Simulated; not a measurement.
# C2H6SZn: one molecule under many settings

Aim: run C2H6SZn under a spread of inputs, and see what each costs and gives.

The runs use an electronic-structure code, Gaussian basis; the settings change from run to run.

### 1 The relaxed structure

The structure was relaxed beforehand with PBE0-D4 in a triple-zeta def2 set.

10 atoms, charge 0, spin multiplicity 1.

Atoms are counted from 1 here; the program's logs count them from 0.

Bond lengths: C1–S2 1.825 Å, C1–H5 1.089 Å, C1–H6 1.089 Å, C1–H7 1.090 Å, S2–Zn3 2.174 Å, Zn3–C4 1.936 Å, C4–H8 1.092 Å, C4–H9 1.092 Å, C4–H10 1.092 Å. Angles: S2–C1–H5 111.9°, S2–C1–H6 111.9°, S2–C1–H7 106.6°, H5–C1–H6 109.7°, H5–C1–H7 108.3°, H6–C1–H7 108.3°, C1–S2–Zn3 102.3°, S2–Zn3–C4 179.1°, Zn3–C4–H8 110.4°, Zn3–C4–H9 110.7°, Zn3–C4–H10 110.7°, H8–C4–H9 108.2°, H8–C4–H10 108.2°, H9–C4–H10 108.4°.

### 2 HSE06/ANO-RCC-VTZP

Options: charge -1, multiplicity 2, D4 dispersion, high accuracy.

Input file in.yaml:

```yaml
crystal:
  periodic: [false, false, false]
  atoms:
    - {symbol: C, position_ang: [-0.661192, 1.983661, -1.134597]}
    - {symbol: S, position_ang: [0.817765, 1.780228, -0.085678]}
    - {symbol: Zn, position_ang: [0.661770, -0.297450, 0.534292]}
    - {symbol: C, position_ang: [0.549087, -2.144541, 1.102572]}
    - {symbol: H, position_ang: [-0.636741, 1.325152, -2.002019]}
    - {symbol: H, position_ang: [-1.581136, 1.820538, -0.574467]}
    - {symbol: H, position_ang: [-0.652990, 3.015076, -1.487065]}
    - {symbol: H, position_ang: [1.405899, -2.402726, 1.729022]}
    - {symbol: H, position_ang: [-0.361317, -2.316511, 1.680639]}
    - {symbol: H, position_ang: [0.542053, -2.814527, 0.240200]}
basis:
  gaussian: {orbitals: ANO-RCC-VTZP}
total_charge: -1
magnetization: {spin_polarized: true, initial_magnetization: 1}
hamiltonian: {xc: {name: HSE06}, dispersion: d4}
accuracy: high
output: {forces: true}
```

On the command line:

```sh
> dft run in.yaml --threads 4 --pin off --events-out ev --progress --plain --max-ram 10444MiB
```

Output:

```text
Functional definition: HSE06
  name "HSE06"
  cite "Heyd, Scuseria & Ernzerhof, J. Chem. Phys. 118, 8207 (2003) doi:10.1063/1.1564060"
  cite "Krukau, Vydrov, Izmaylov & Scuseria, J. Chem. Phys. 125, 224106 (2006) doi:10.1063/1.2404663"
  cite "Heyd & Scuseria, J. Chem. Phys. 120, 7274 (2004) doi:10.1063/1.1668634"
  cite "Ernzerhof & Perdew, J. Chem. Phys. 109, 3313 (1998) doi:10.1063/1.476928"
  cite "Perdew, Burke & Ernzerhof, Phys. Rev. Lett. 77, 3865 (1996) doi:10.1103/PhysRevLett.77.3865"
  parent pbe
  parameter a = 0.25
  parameter omega = 0.11/bohr
  # The whole range is PBE's own exchange, as in plane waves. The composition of these papers is wPBEh.
  exchange = pbe_x - a*pbe_x_sr(omega) + a*exact_x_sr(omega)
  correlation = pbe_c
4552 factors; integrals over basis functions are off by at most 4.1e-9 eV
163 factors; integrals over basis functions are off by at most 1.0e-9 eV
mean field evaluation 1: about -61886.8426 eV, gradient 4.8e1 eV
mean field evaluation 2: about -61868.5958 eV, gradient 8.9e1 eV
mean field evaluation 4: about -61895.1530 eV, gradient 6.1e0 eV
mean field evaluation 8: about -61895.6525 eV, gradient 1.0e0 eV
mean field evaluation 16: about -61895.6617 eV, gradient 1.1e-2 eV
mean field evaluation 32: about -61895.6617 eV, gradient 1.4e-6 eV
mean field evaluation 64: about -61895.0202 eV, gradient 4.5e-2 eV
mean field -61895.66171024 eV, -2274.6236134650 hartree, gradient 8.6e-8 eV, S^2 0.750697; 7 other end points of the search recorded, 0 dependent functions left out
the calculation of the forces begins
reference -61895.66171443 eV, -2274.6236136190 hartree; 33, 32 occupied and 204, 205 virtual orbitals, 4552 factors
Total energy: -61895.82423039 eV, -2274.6295859703 hartree
Relativity: scalar
Atom 0 at    -0.661192     1.983661    -1.134597 Å, force    -0.062350     0.048939    -0.058198 eV/Å
Atom 1 at     0.817765     1.780228    -0.085678 Å, force     0.389971     0.283910     0.158993 eV/Å
Atom 2 at     0.661770    -0.297450     0.534292 Å, force    -0.722163    -0.137362    -0.428988 eV/Å
Atom 3 at     0.549087    -2.144541     1.102572 Å, force     0.285324    -0.029812     0.194331 eV/Å
Atom 4 at    -0.636741     1.325152    -2.002019 Å, force    -0.011341    -0.107627     0.022885 eV/Å
Atom 5 at    -1.581136     1.820538    -0.574467 Å, force    -0.017314    -0.104581     0.031954 eV/Å
Atom 6 at    -0.652990     3.015076    -1.487065 Å, force     0.032246     0.110144    -0.016902 eV/Å
Atom 7 at     1.405899    -2.402726     1.729022 Å, force     0.181060    -0.205776     0.185249 eV/Å
Atom 8 at    -0.361317    -2.316511     1.680639 Å, force    -0.041889     0.068305    -0.039957 eV/Å
Atom 9 at     0.542053    -2.814527     0.240200 Å, force    -0.033545     0.073859    -0.049367 eV/Å
Dipole moment:     0.776633     0.360498     0.388068 e Å
```

It took 4.5 min on 4 threads of Arm Neoverse V2, shared host; peak memory 2.7 GiB.

Largest force 0.851 eV/Å, ⟨S²⟩ 0.751.

### 3 HF/6-31G

Options: charge +1, multiplicity 2, coordinates scaled by 1.25.

Input file in.yaml:

```yaml
crystal:
  periodic: [false, false, false]
  atoms:
    - {symbol: C, position_ang: [-0.826489, 2.479577, -1.418247]}
    - {symbol: S, position_ang: [1.022206, 2.225285, -0.107097]}
    - {symbol: Zn, position_ang: [0.827213, -0.371812, 0.667865]}
    - {symbol: C, position_ang: [0.686359, -2.680676, 1.378215]}
    - {symbol: H, position_ang: [-0.795926, 1.656440, -2.502523]}
    - {symbol: H, position_ang: [-1.976420, 2.275672, -0.718084]}
    - {symbol: H, position_ang: [-0.816238, 3.768845, -1.858831]}
    - {symbol: H, position_ang: [1.757374, -3.003408, 2.161277]}
    - {symbol: H, position_ang: [-0.451646, -2.895639, 2.100799]}
    - {symbol: H, position_ang: [0.677566, -3.518159, 0.300250]}
basis:
  gaussian: {orbitals: 6-31G}
total_charge: 1
magnetization: {spin_polarized: true, initial_magnetization: 1}
hamiltonian: {xc: {name: HF}}
output: {forces: true}
```

Launched as before.

Output:

```text
Functional definition: HF
  name "HF"
  cite "Fock, Z. Phys. 61, 126 (1930) doi:10.1007/BF01340294"
  parent pbe
  exchange = exact_x
  correlation = 0
873 factors; integrals over basis functions are off by at most 2.7e-4 eV
mean field evaluation 1: about -61321.1272 eV, gradient 1.6e1 eV
mean field evaluation 2: about -61321.1257 eV, gradient 1.6e1 eV
mean field evaluation 4: about -61323.9730 eV, gradient 2.9e0 eV
mean field evaluation 8: about -61324.5209 eV, gradient 5.5e-1 eV
mean field evaluation 16: about -61324.5888 eV, gradient 1.2e-1 eV
mean field evaluation 32: about -61325.0102 eV, gradient 3.1e-2 eV
mean field evaluation 64: about -61324.8794 eV, gradient 4.3e-1 eV
mean field evaluation 96: about -61320.3216 eV, gradient 5.9e0 eV
mean field evaluation 128: about -61322.8623 eV, gradient 8.5e-1 eV
mean field evaluation 160: about -61324.0946 eV, gradient 1.5e0 eV
mean field evaluation 192: about -61323.2232 eV, gradient 4.4e0 eV
mean field evaluation 224: about -61324.7196 eV, gradient 2.7e0 eV
mean field evaluation 256: about -61324.5905 eV, gradient 1.5e-4 eV
mean field -61325.08427041 eV, -2253.6552793024 hartree, gradient 1.0e-5 eV, S^2 1.288139; 9 other end points of the search recorded, 0 dependent functions left out
the calculation of the forces begins
reference -61325.08427041 eV, -2253.6552793024 hartree; 32, 31 occupied and 40, 41 virtual orbitals, 873 factors
Total energy: -61325.08427041 eV, -2253.6552793024 hartree
Atom 0 at    -0.826489     2.479577    -1.418247 Å, force    -3.422522     1.236078    -2.692847 eV/Å
Atom 1 at     1.022206     2.225285    -0.107097 Å, force    -1.900216    -0.292936    -1.154888 eV/Å
Atom 2 at     0.827213    -0.371812     0.667865 Å, force    -0.049231    -1.394184     0.452918 eV/Å
Atom 3 at     0.686359    -2.680676     1.378215 Å, force    -0.210273    -3.937170     1.227094 eV/Å
Atom 4 at    -0.795926     1.656440    -2.502523 Å, force     0.301700     2.892106     4.299417 eV/Å
Atom 5 at    -1.976420     2.275672    -0.718084 Å, force     4.635425     0.618702    -2.251626 eV/Å
Atom 6 at    -0.816238     3.768845    -1.858831 Å, force     0.327879    -4.920496     1.924147 eV/Å
Atom 7 at     1.757374    -3.003408     2.161277 Å, force    -3.911276     1.440373    -2.949746 eV/Å
Atom 8 at    -0.451646    -2.895639     2.100799 Å, force     4.187848     1.036024    -2.733304 eV/Å
Atom 9 at     0.677566    -3.518159     0.300250 Å, force     0.040664     3.321503     3.878836 eV/Å
Dipole moment:    -0.391441     0.158640    -0.314153 e Å
```

Wall time 4.1 s (4 threads of Arm Neoverse V2, shared host).

Largest force 5.293 eV/Å, ⟨S²⟩ 1.288. The spin excess of 0.54 shows a contaminated determinant.

### 4 r2SCAN/ANO-RCC-VTZP

Set apart from the defaults: charge +1, multiplicity 2.

Input file in.yaml:

```yaml
crystal:
  periodic: [false, false, false]
  atoms:
    - {symbol: C, position_ang: [-0.661192, 1.983661, -1.134597]}
    - {symbol: S, position_ang: [0.817765, 1.780228, -0.085678]}
    - {symbol: Zn, position_ang: [0.661770, -0.297450, 0.534292]}
    - {symbol: C, position_ang: [0.549087, -2.144541, 1.102572]}
    - {symbol: H, position_ang: [-0.636741, 1.325152, -2.002019]}
    - {symbol: H, position_ang: [-1.581136, 1.820538, -0.574467]}
    - {symbol: H, position_ang: [-0.652990, 3.015076, -1.487065]}
    - {symbol: H, position_ang: [1.405899, -2.402726, 1.729022]}
    - {symbol: H, position_ang: [-0.361317, -2.316511, 1.680639]}
    - {symbol: H, position_ang: [0.542053, -2.814527, 0.240200]}
basis:
  gaussian: {orbitals: ANO-RCC-VTZP}
total_charge: 1
magnetization: {spin_polarized: true, initial_magnetization: 1}
hamiltonian: {xc: {name: r2SCAN}}
```

Launched as before.

Output:

```text
Functional definition: r2SCAN
  name "r2SCAN"
  cite "Furness, Kaplan, Ning, Perdew & Sun, J. Phys. Chem. Lett. 11, 8208 (2020) doi:10.1021/acs.jpclett.0c02405"
  cite "Furness, Kaplan, Ning, Perdew & Sun, J. Phys. Chem. Lett. 11, 9248 (2020) doi:10.1021/acs.jpclett.0c03077"
  parent r2scan
  parameter k0 = 0.174
  parameter k1 = 0.065
  parameter a1 = 4.9479
  exchange = r2scan_x(k0 = k0, k1 = k1, a1 = a1)
  correlation = r2scan_c
1654 factors; their error is unknown
mean field evaluation 1: about -61871.3340 eV, gradient 8.5e1 eV
mean field evaluation 2: about -61763.3768 eV, gradient 1.8e2 eV
mean field evaluation 4: about -61889.6726 eV, gradient 3.4e1 eV
mean field evaluation 8: about -61898.5475 eV, gradient 1.6e0 eV
mean field evaluation 16: about -61898.5090 eV, gradient 3.6e-3 eV
mean field evaluation 32: about -61898.4833 eV, gradient 8.1e-1 eV
mean field -61898.50896220 eV, -2274.7282480447 hartree, gradient 1.6e-5 eV, S^2 0.757927; 3 other end points of the search recorded, 0 dependent functions left out
reference -61898.50898097 eV, -2274.7282487344 hartree; 32, 31 occupied and 205, 206 virtual orbitals, 1654 factors
Total energy: -61898.50898097 eV, -2274.7282487344 hartree
Relativity: scalar
```

It took 26 s on 4 threads of Arm Neoverse V2, shared host; peak memory 0.63 GiB.

⟨S²⟩ 0.758.

### 5 RPBE/6-31G*

Edit in.yaml of step 4 so:

```diff
@@ -14,5 +14,4 @@
 basis:
-  gaussian: {orbitals: ANO-RCC-VTZP}
-total_charge: 1
-magnetization: {spin_polarized: true, initial_magnetization: 1}
-hamiltonian: {xc: {name: r2SCAN}}
+  gaussian: {orbitals: "6-31G*"}
+hamiltonian: {xc: {name: RPBE}}
+output: {forces: true}
```

The command is unchanged.

Output:

```text
Functional definition: RPBE
  name "RPBE"
  cite "Hammer, Hansen & Nørskov, Phys. Rev. B 59, 7413 (1999) doi:10.1103/PhysRevB.59.7413"
  cite "Perdew, Burke & Ernzerhof, Phys. Rev. Lett. 77, 3865 (1996) doi:10.1103/PhysRevLett.77.3865"
  parameter kappa = 0.804
  parameter beta = 0.06672455060314922
  exchange = rpbe_x(kappa = kappa, mu = beta*pi^2/3)
  correlation = pbe_c(beta = beta)
1198 factors; their error is unknown
mean field evaluation 1: about -61402.5394 eV, gradient 8.3e1 eV
mean field evaluation 2: about -61375.2385 eV, gradient 1.4e2 eV
mean field evaluation 4: about -61415.8137 eV, gradient 7.0e0 eV
mean field evaluation 8: about -61415.9100 eV, gradient 1.7e-1 eV
mean field evaluation 16: about -61415.8563 eV, gradient 1.8e-4 eV
mean field -61415.85631433 eV, -2256.9910903892 hartree, gradient 3.5e-5 eV, S^2 0.000000; 0 other end points of the search recorded, 0 dependent functions left out
the calculation of the forces begins
reference -61415.85635480 eV, -2256.9910918764 hartree; 32, 32 occupied and 65, 65 virtual orbitals, 1198 factors
Total energy: -61415.85635480 eV, -2256.9910918764 hartree
Atom 0 at    -0.661192     1.983661    -1.134597 Å, force    -0.092372     0.008369    -0.063978 eV/Å
Atom 1 at     0.817765     1.780228    -0.085678 Å, force     0.572252    -0.066672     0.401689 eV/Å
Atom 2 at     0.661770    -0.297450     0.534292 Å, force    -0.009640    -0.275076     0.089254 eV/Å
Atom 3 at     0.549087    -2.144541     1.102572 Å, force     0.036354     0.830959    -0.263806 eV/Å
Atom 4 at    -0.636741     1.325152    -2.002019 Å, force    -0.043662    -0.231205    -0.363607 eV/Å
Atom 5 at    -1.581136     1.820538    -0.574467 Å, force    -0.396101    -0.046269     0.169008 eV/Å
Atom 6 at    -0.652990     3.015076    -1.487065 Å, force    -0.047004     0.365546    -0.158001 eV/Å
Atom 7 at     1.405899    -2.402726     1.729022 Å, force     0.294031    -0.155428     0.237683 eV/Å
Atom 8 at    -0.361317    -2.316511     1.680639 Å, force    -0.310701    -0.130322     0.220801 eV/Å
Atom 9 at     0.542053    -2.814527     0.240200 Å, force    -0.003156    -0.299902    -0.269044 eV/Å
Dipole moment:    -0.270528    -0.311652    -0.070512 e Å
```

Run time: 0.9 s. Hardware: 4 threads of Arm Neoverse V2, shared host.

Largest force 0.873 eV/Å, dipole 2.01 D.

(Part 1 of 2 ends here.)
